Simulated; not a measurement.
This script for a scan of the energy under strain of Lu3PbC, space group Pm-3m with the program, Python API holds a mistake.

`strain_lu3pbc.py`
```python
# -*- coding: utf-8 -*-
"""A rhombohedral strain scan of Lu3PbC."""

from dataclasses import dataclass

import dft as az
import numpy as np


@dataclass(frozen=True)
class Options:
    cutoff_ev: int = 510
    smearing: str = "fermi_dirac"
    sigma: float = 0.1
    functional: str = "pbesol"
    kgrid: tuple[int, ...] = (7, 7, 7)


cfg = Options()

vectors0 = np.array([
    [4.751695, 0.0, 0.0],
    [0.0, 4.751695, 0.0],
    [0.0, 0.0, 4.751695],
])
sites = [
    ("Lu", (0.5, 0.0, 0.0)),
    ("Lu", (0.0, 0.5, 0.0)),
    ("Lu", (0.0, 0.0, 0.5)),
    ("Pb", (0.5, 0.5, 0.5)),
    ("C", (0.0, 0.0, 0.0)),
]


def build(cell):
    crystal = az.Crystal(lattice=az.Lattice.of(cell))
    for symbol, position in sites:
        crystal = crystal.atom(symbol, position)
    return crystal

# clamped ions: the fractional positions stay as typed
values = np.linspace(-0.03, 0.03, 5)
energies = []
for d in values:
    strain = d / 2 * (np.ones((3, 3)) - np.eye(3))
    cell = vectors0 @ (np.eye(3) + strain)
    calculation = (
        build(cell).calculation()
        .pseudopotentials("paw")
        .basis(cfg.cutoff_ev)
        .occupations(cfg.smearing, width=cfg.sigma)
        .functional(cfg.functional)
        .kpoints(*cfg.kgrid)
        .stress()
    )
    report = calculation.run().report()
    energies.append(report["free_energy_ev"] / len(sites))
    s = report["stress_gpa"]
    print(f"d = {d:+.4f}  stress xx yy zz xy (GPa, compression positive): {s[0][0]:8.3f} {s[1][1]:8.3f} {s[2][2]:8.3f} {s[0][1]:8.3f}")
energies = np.array(energies)

for value, e in zip(values, energies):
    print(f"strain {value:7.3f}   E - Emin = {1000 * (e - energies.min()):9.3f} meV/atom")
np.savetxt("strain.csv", np.column_stack([values, energies]), fmt="%.6f", delimiter=",", header="strain,energy_eV_per_atom")
curvature = 2 * np.polyfit(values, energies, 3)[1]
volume = abs(np.linalg.det(vectors0)) / len(sites)
print(f"d2E/dd2 over the volume: {curvature / volume * 160.21766:.1f} GPa")
```

```console
$ python strain_lu3pbc.py
Traceback (most recent call last):
  File "strain_lu3pbc.py", line 56, in <module>
    report = calculation.run().report()
TypeError: 'dict' object is not callable
$ echo $?
1
```

Find the fault and give the corrected script.

The fault: report is a dict, not a method. Mended:

```diff
--- before
+++ after
@@ -55,3 +55,3 @@
     )
-    report = calculation.run().report()
+    report = calculation.run().report
     energies.append(report["free_energy_ev"] / len(sites))
```

With that change:

```console
$ python strain_lu3pbc.py
d = -0.0300  stress xx yy zz xy (GPa, compression positive):   -1.945   -1.945   -1.945    1.846
d = -0.0150  stress xx yy zz xy (GPa, compression positive):   -2.075   -2.075   -2.075    0.912
d = +0.0000  stress xx yy zz xy (GPa, compression positive):   -2.120   -2.120   -2.120    0.000
d = +0.0150  stress xx yy zz xy (GPa, compression positive):   -2.074   -2.074   -2.074   -0.891
d = +0.0300  stress xx yy zz xy (GPa, compression positive):   -1.936   -1.936   -1.936   -1.766
strain  -0.030   E - Emin =    10.966 meV/atom
strain  -0.015   E - Emin =     2.704 meV/atom
strain   0.000   E - Emin =     0.000 meV/atom
strain   0.015   E - Emin =     2.634 meV/atom
strain   0.030   E - Emin =    10.419 meV/atom
d2E/dd2 over the volume: 177.5 GPa
```

File `strain.csv` afterwards:
```csv
# strain,energy_eV_per_atom
-0.030000,-11167.812801
-0.015000,-11167.821062
0.000000,-11167.823766
0.015000,-11167.821133
0.030000,-11167.813347
```

Reading the output:
- Total energies depend on the potentials; only differences at equal settings carry meaning.
- The curvature belongs to this strain pattern and to the cell's stress; it equals a single elastic constant only for simple patterns.
- In a metal a curvature from energy changes of a few meV or less hangs on mesh and smearing, in size and even in sign.
- Spin-orbit coupling, which matters for elements this heavy, is left out.
- The structure comes from a database of computed cells and needn't be a stable or known phase.
- The ions keep their fractional positions (clamped ions).
- Run time: 88 s on 1 thread of Arm Neoverse V2 (shared host), peak memory 0.62 GiB.
